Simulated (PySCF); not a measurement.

Wanted: the ionisation energy of molybdenum, up a ladder of methods.

Program: PySCF 2.14.0. Level of theory: unrestricted determinants in a Gaussian basis, no spin-orbit coupling in the energies. These are calculated values, not measurements, unless marked.

## (1) What is computed

| Item | Value |
| --- | --- |
| Element | molybdenum (Z = 42) |
| Basis | an even-tempered Gaussian basis (20 s from 11 bohr⁻², ratio 2.2; 12 p from 15 bohr⁻², ratio 2.2; 6 d from 64 bohr⁻², ratio 2.4; 5 f from 97 bohr⁻², ratio 2.4; 4 g from 150 bohr⁻², ratio 2.4) |
| Hamiltonian | scalar relativity by spin-free X2C-1e |
| State 1 | Mo³⁴⁺: [He] 2s2 2p4, high-spin 3P determinant |
| Needed too, but not shown | Mo³³⁺ [He] 2s2 2p5 (2P) |
| Methods | UHF, LDA, PBE, PBE0, r2SCAN, BP86, M06-2X, MP2 |
| Core shells frozen in the correlated runs | all electrons: nothing (for Mo³⁴⁺) |

Outer shells as boxes (Hund's rule):

Mo34+ [He] 2s2 2p4
```
[He] core
2s [↑↓]
2p [↑↓][↑ ][↑ ]
```

The runs were made by one driver on top of PySCF. The scripts below are equivalent inputs, written out for each run, and the logs come from the driver's own runs. The driver starts from symmetry-adapted Hartree-Fock orbitals, holds the occupation by maximum overlap and uses a logarithmic radial grid for functionals, so a plain start would take other cycles.

The integrals over 157 functions and the set-up took 1.4 s of CPU time.

## (2) Mo³⁴⁺: the ladder of methods

**UHF**

input.py reads:

```python
from pyscf import gto, scf, dft, mp, cc
mol = gto.M(atom="Mo 0 0 0", charge=34, spin=2, symmetry="D2h",
            basis=gto.etbs([(0, 20, 11, 2.2), (1, 12, 15, 2.2), (2, 6, 64, 2.4), (3, 5, 97, 2.4), (4, 4, 150, 2.4)]),
            nucmod="G")
mf = scf.UHF(mol).sfx2c1e()
mf.irrep_nelec = {'Ag': (2, 2), 'B1u': (1, 0), 'B2u': (1, 1), 'B3u': (1, 0)}
mf.kernel()
```

Log:

```text
damping factor = 0
level_shift factor = 0
DIIS = <class 'pyscf.scf.diis.CDIIS'>
diis_start_cycle = 1
diis_space = 10
diis_damp = 0
SCF conv_tol = 1e-09
SCF conv_tol_grad = None
number electrons alpha = 5  beta = 3
cycle= 1 E= -2918.95382740548  delta_E= -0.00587  |g|= 0.0416  |ddm|= 0.00502
cycle= 2 E= -2918.95383592554  delta_E= -8.52e-06  |g|= 0.0017  |ddm|= 0.000236
cycle= 3 E= -2918.95383594088  delta_E= -1.53e-08  |g|= 7.28e-06  |ddm|= 1.1e-05
cycle= 4 E= -2918.95383594087  delta_E= 4.55e-12  |g|= 6.89e-08  |ddm|= 5.06e-08
converged SCF energy = -2918.95383594087  <S^2> = 2.0000903  2S+1 = 3.0000602
```

It used 20 s of CPU time after the integrals (shared host).

The occupied shells:

```tsv
shell	electrons	mean orbital energy (eV)	spread (eV)	rms radius (bohr)
1s α	1	-22394.8	0	0.0403
1s β	1	-22361.7	0	0.0403
2s α	1	-4933.3	0	0.160
2s β	1	-4866.7	0	0.160
2p α	3	-4668.9	22.644	0.141
2p β	1	-4631.8	0	0.141
```

⟨S²⟩ = 2.000, ⟨L²⟩ = 2.00.

Spin-orbit constants on these orbitals (cm⁻¹; bare nucleus, screened nucleus, mean field): 2p 633000, 602800, 592500. To first order in LS coupling the lowest level has J = 2 and lies 36.7 eV below the centre of the term.

Spin-orbit coupling is strong in this species (close to jj coupling), so the high-spin LS determinant is a model state, not a physical level.

**LDA**

input.py, as changed from the run before:

```diff
@@ -4,3 +4,3 @@
             nucmod="G")
-mf = scf.UHF(mol).sfx2c1e()
+mf = dft.UKS(mol, xc="LDA,VWN").sfx2c1e()
 mf.irrep_nelec = {'Ag': (2, 2), 'B1u': (1, 0), 'B2u': (1, 1), 'B3u': (1, 0)}
```

Log:

```text
damping factor = 0
level_shift factor = 0
DIIS = <class 'pyscf.scf.diis.CDIIS'>
diis_start_cycle = 1
diis_space = 10
diis_damp = 0
SCF conv_tol = 1e-09
SCF conv_tol_grad = None
number electrons alpha = 5  beta = 3
XC functionals = LDA,VWN
    P. A. M. Dirac.,  Math. Proc. Cambridge Philos. Soc. 26, 376 (1930)
    F. Bloch.,  Z. Phys. 57, 545 (1929)
    S. H. Vosko, L. Wilk, and M. Nusair.,  Can. J. Phys. 58, 1200 (1980)
cycle= 1 E= -2914.59237055133  delta_E= -0.0118  |g|= 0.0429  |ddm|= 0.0131
cycle= 2 E= -2914.59237529474  delta_E= -4.74e-06  |g|= 0.00217  |ddm|= 0.000265
cycle= 3 E= -2914.59237531481  delta_E= -2.01e-08  |g|= 4.94e-05  |ddm|= 1.69e-05
cycle= 4 E= -2914.59237531482  delta_E= -1.14e-11  |g|= 1.99e-07  |ddm|= 4.23e-07
converged SCF energy = -2914.59237531482  <S^2> = 2.0000267  2S+1 = 3.0000178
```

It used 1 s of CPU time after the integrals (shared host).

**PBE**

input.py, as changed from the run before:

```diff
@@ -4,3 +4,3 @@
             nucmod="G")
-mf = dft.UKS(mol, xc="LDA,VWN").sfx2c1e()
+mf = dft.UKS(mol, xc="PBE").sfx2c1e()
 mf.irrep_nelec = {'Ag': (2, 2), 'B1u': (1, 0), 'B2u': (1, 1), 'B3u': (1, 0)}
```

Log:

```text
damping factor = 0
level_shift factor = 0
DIIS = <class 'pyscf.scf.diis.CDIIS'>
diis_start_cycle = 1
diis_space = 10
diis_damp = 0
SCF conv_tol = 1e-09
SCF conv_tol_grad = None
number electrons alpha = 5  beta = 3
XC functionals = PBE
    J. P. Perdew, K. Burke, and M. Ernzerhof.,  Phys. Rev. Lett. 77, 3865 (1996)
    J. P. Perdew, K. Burke, and M. Ernzerhof.,  Phys. Rev. Lett. 78, 1396 (1997)
    J. P. Perdew, K. Burke, and M. Ernzerhof.,  Phys. Rev. Lett. 77, 3865 (1996)
    J. P. Perdew, K. Burke, and M. Ernzerhof.,  Phys. Rev. Lett. 78, 1396 (1997)
cycle= 1 E= -2918.94268695699  delta_E= -0.00886  |g|= 0.0151  |ddm|= 0.0111
cycle= 2 E= -2918.9426876955  delta_E= -7.39e-07  |g|= 0.000376  |ddm|= 0.000103
cycle= 3 E= -2918.94268769618  delta_E= -6.84e-10  |g|= 2.35e-05  |ddm|= 3.63e-06
converged SCF energy = -2918.94268769618  <S^2> = 2.0000362  2S+1 = 3.0000241
```

It used 0.96 s of CPU time after the integrals (shared host).

**PBE0**

input.py, as changed from the run before:

```diff
@@ -4,3 +4,3 @@
             nucmod="G")
-mf = dft.UKS(mol, xc="PBE").sfx2c1e()
+mf = dft.UKS(mol, xc="PBE0").sfx2c1e()
 mf.irrep_nelec = {'Ag': (2, 2), 'B1u': (1, 0), 'B2u': (1, 1), 'B3u': (1, 0)}
```

Log:

```text
damping factor = 0
level_shift factor = 0
DIIS = <class 'pyscf.scf.diis.CDIIS'>
diis_start_cycle = 1
diis_space = 10
diis_damp = 0
SCF conv_tol = 1e-09
SCF conv_tol_grad = None
number electrons alpha = 5  beta = 3
XC functionals = PBE0
    C. Adamo and V. Barone.,  J. Chem. Phys. 110, 6158 (1999)
    M. Ernzerhof and G. E. Scuseria.,  J. Chem. Phys. 110, 5029 (1999)
cycle= 1 E= -2919.01766598144  delta_E= -0.00687  |g|= 0.0184  |ddm|= 0.00857
cycle= 2 E= -2919.01766729258  delta_E= -1.31e-06  |g|= 0.000368  |ddm|= 0.000109
cycle= 3 E= -2919.01766729319  delta_E= -6.11e-10  |g|= 1.14e-05  |ddm|= 2.58e-06
converged SCF energy = -2919.01766729319  <S^2> = 2.0000469  2S+1 = 3.0000313
```

It used 3.8 s of CPU time after the integrals (shared host).

**r2SCAN**

input.py, as changed from the run before:

```diff
@@ -4,3 +4,3 @@
             nucmod="G")
-mf = dft.UKS(mol, xc="PBE0").sfx2c1e()
+mf = dft.UKS(mol, xc="R2SCAN").sfx2c1e()
 mf.irrep_nelec = {'Ag': (2, 2), 'B1u': (1, 0), 'B2u': (1, 1), 'B3u': (1, 0)}
```

Log:

```text
damping factor = 0
level_shift factor = 0
DIIS = <class 'pyscf.scf.diis.CDIIS'>
diis_start_cycle = 1
diis_space = 10
diis_damp = 0
SCF conv_tol = 1e-09
SCF conv_tol_grad = None
number electrons alpha = 5  beta = 3
XC functionals = R2SCAN
    J. W. Furness, A. D. Kaplan, J. Ning, J. P. Perdew, and J. Sun.,  J. Phys. Chem. Lett. 11, 8208-8215 (2020)
    J. W. Furness, A. D. Kaplan, J. Ning, J. P. Perdew, and J. Sun.,  J. Phys. Chem. Lett. 11, 9248-9248 (2020)
    J. W. Furness, A. D. Kaplan, J. Ning, J. P. Perdew, and J. Sun.,  J. Phys. Chem. Lett. 11, 8208-8215 (2020)
    J. W. Furness, A. D. Kaplan, J. Ning, J. P. Perdew, and J. Sun.,  J. Phys. Chem. Lett. 11, 9248-9248 (2020)
cycle= 1 E= -2919.32276628454  delta_E= -0.00793  |g|= 0.0208  |ddm|= 0.00939
cycle= 2 E= -2919.32276762704  delta_E= -1.34e-06  |g|= 0.000364  |ddm|= 0.000108
cycle= 3 E= -2919.32276762751  delta_E= -4.7e-10  |g|= 8.02e-06  |ddm|= 1.98e-06
converged SCF energy = -2919.32276762751  <S^2> = 2.0000626  2S+1 = 3.0000417
```

It used 2.6 s of CPU time after the integrals (shared host).

**BP86**

input.py, as changed from the run before:

```diff
@@ -4,3 +4,3 @@
             nucmod="G")
-mf = dft.UKS(mol, xc="R2SCAN").sfx2c1e()
+mf = dft.UKS(mol, xc="B88,P86").sfx2c1e()
 mf.irrep_nelec = {'Ag': (2, 2), 'B1u': (1, 0), 'B2u': (1, 1), 'B3u': (1, 0)}
```

Log:

```text
damping factor = 0
level_shift factor = 0
DIIS = <class 'pyscf.scf.diis.CDIIS'>
diis_start_cycle = 1
diis_space = 10
diis_damp = 0
SCF conv_tol = 1e-09
SCF conv_tol_grad = None
number electrons alpha = 5  beta = 3
XC functionals = B88,P86
    A. D. Becke.,  Phys. Rev. A 38, 3098 (1988)
    J. P. Perdew.,  Phys. Rev. B 33, 8822 (1986)
cycle= 1 E= -2919.6224635438  delta_E= -0.00845  |g|= 0.0142  |ddm|= 0.00964
cycle= 2 E= -2919.62246415428  delta_E= -6.1e-07  |g|= 0.00024  |ddm|= 7.79e-05
cycle= 3 E= -2919.62246415447  delta_E= -1.91e-10  |g|= 1.05e-05  |ddm|= 1.35e-06
converged SCF energy = -2919.62246415447  <S^2> = 2.0000352  2S+1 = 3.0000235
```

CPU time 0.96 s on a shared host, the integrals not counted.

**M06-2X**

input.py, as changed from the run before:

```diff
@@ -4,3 +4,3 @@
             nucmod="G")
-mf = dft.UKS(mol, xc="B88,P86").sfx2c1e()
+mf = dft.UKS(mol, xc="M062X").sfx2c1e()
 mf.irrep_nelec = {'Ag': (2, 2), 'B1u': (1, 0), 'B2u': (1, 1), 'B3u': (1, 0)}
```

Log:

```text
damping factor = 0
level_shift factor = 0
DIIS = <class 'pyscf.scf.diis.CDIIS'>
diis_start_cycle = 1
diis_space = 10
diis_damp = 0
SCF conv_tol = 1e-09
SCF conv_tol_grad = None
number electrons alpha = 5  beta = 3
XC functionals = M062X
    Y. Zhao and D. G. Truhlar.,  Theor. Chem. Acc. 120, 215 (2008)
    Y. Zhao and D. G. Truhlar.,  Theor. Chem. Acc. 120, 215 (2008)
cycle= 1 E= -2919.53323716979  delta_E= -0.0121  |g|= 0.121  |ddm|= 0.0108
cycle= 2 E= -2919.53324109826  delta_E= -3.93e-06  |g|= 0.0018  |ddm|= 0.000293
cycle= 3 E= -2919.53324110127  delta_E= -3.02e-09  |g|= 5.32e-05  |ddm|= 6.37e-06
cycle= 4 E= -2919.53324110127  delta_E= -3.64e-12  |g|= 1.11e-06  |ddm|= 3.21e-07
converged SCF energy = -2919.53324110127  <S^2> = 2.0000398  2S+1 = 3.0000265
```

It used 6.7 s of CPU time after the integrals (shared host).

**MP2 (all electrons)**

input.py, as changed from the run before:

```diff
@@ -4,4 +4,5 @@
             nucmod="G")
-mf = dft.UKS(mol, xc="M062X").sfx2c1e()
+mf = scf.UHF(mol).sfx2c1e()
 mf.irrep_nelec = {'Ag': (2, 2), 'B1u': (1, 0), 'B2u': (1, 1), 'B3u': (1, 0)}
 mf.kernel()
+mp.UMP2(mf, frozen=0).kernel()
```

The driver printed no log here.

It used 4.4 s of CPU time after the integrals (shared host).

With 8 electrons correlated, the MP2 correlation energy is -0.28405 hartree (-0.05966 same spin, -0.22438 opposite spin); the SCS form gives -0.28915. Largest pairs of shells: 2s-2p -0.0936, 2p-2p -0.0878, 1s-1s -0.0437, 1s-2p -0.0336, 2s-2s -0.0136.


Radial density 4πr²ρ of Mo³⁴⁺ at UHF, without picture-change correction:

```tsv
r (bohr)	density	spin density
0.000610	0.491	0.000
0.00103	1.19	0.000
0.00173	2.81	0.000
0.00291	6.41	0.001
0.00489	13.8	0.006
0.00822	26.6	0.038
0.0138	43.0	0.219
0.0233	51.6	1.091
0.0391	41.5	4.294
0.0658	34.8	11.249
0.111	44.3	14.832
0.186	21.5	6.180
0.313	1.44	0.378
0.527	0.00372	0.001
```

## (3) Differences of total energies

Ionisation energy: Mo³³⁺ [He] 2s2 2p5 (2P) → Mo³⁴⁺ [He] 2s2 2p4 (3P).

```tsv
method	value (eV)	less the reference (eV)
UHF	4459.5	+29.5
LDA	4458.0	+28.0
PBE	4459.7	+29.7
PBE0	4460.2	+30.2
r2SCAN	4462.5	+32.5
BP86	4461.0	+31.0
M06-2X	4460.7	+30.7
MP2 (all electrons)	4461.2	+31.2
SCS-MP2 (all electrons)	4461.2	+31.2
```

Reference: 4430 ± 7 eV (semi-empirical (NIST evaluation); NIST Atomic Spectra Database, ionization energies). Spin-orbit coupling is strong in these open shells (close to jj coupling). The scalar numbers leave it out, so it can dominate the gap to the real levels. For this ion Breit and QED terms and the two-electron picture change, all absent here, are large against electron correlation.

The differences also use runs on Mo³³⁺ [He] 2s2 2p5 (2P), which are not shown here.

## (4) Summary of results

| quantity | value |
| --- | --- |
| ionisation energy, Mo³³⁺ | UHF 4459.5, MP2 (all electrons) 4461.2 eV; reference 4430 ± 7 |

The methods span 4.558 eV, from LDA to r2SCAN. The reference is uncertain or not like for like (relativity, Breit and QED terms), so no ranking of close methods is drawn. All values hold for this basis alone; no basis-set limit was taken.
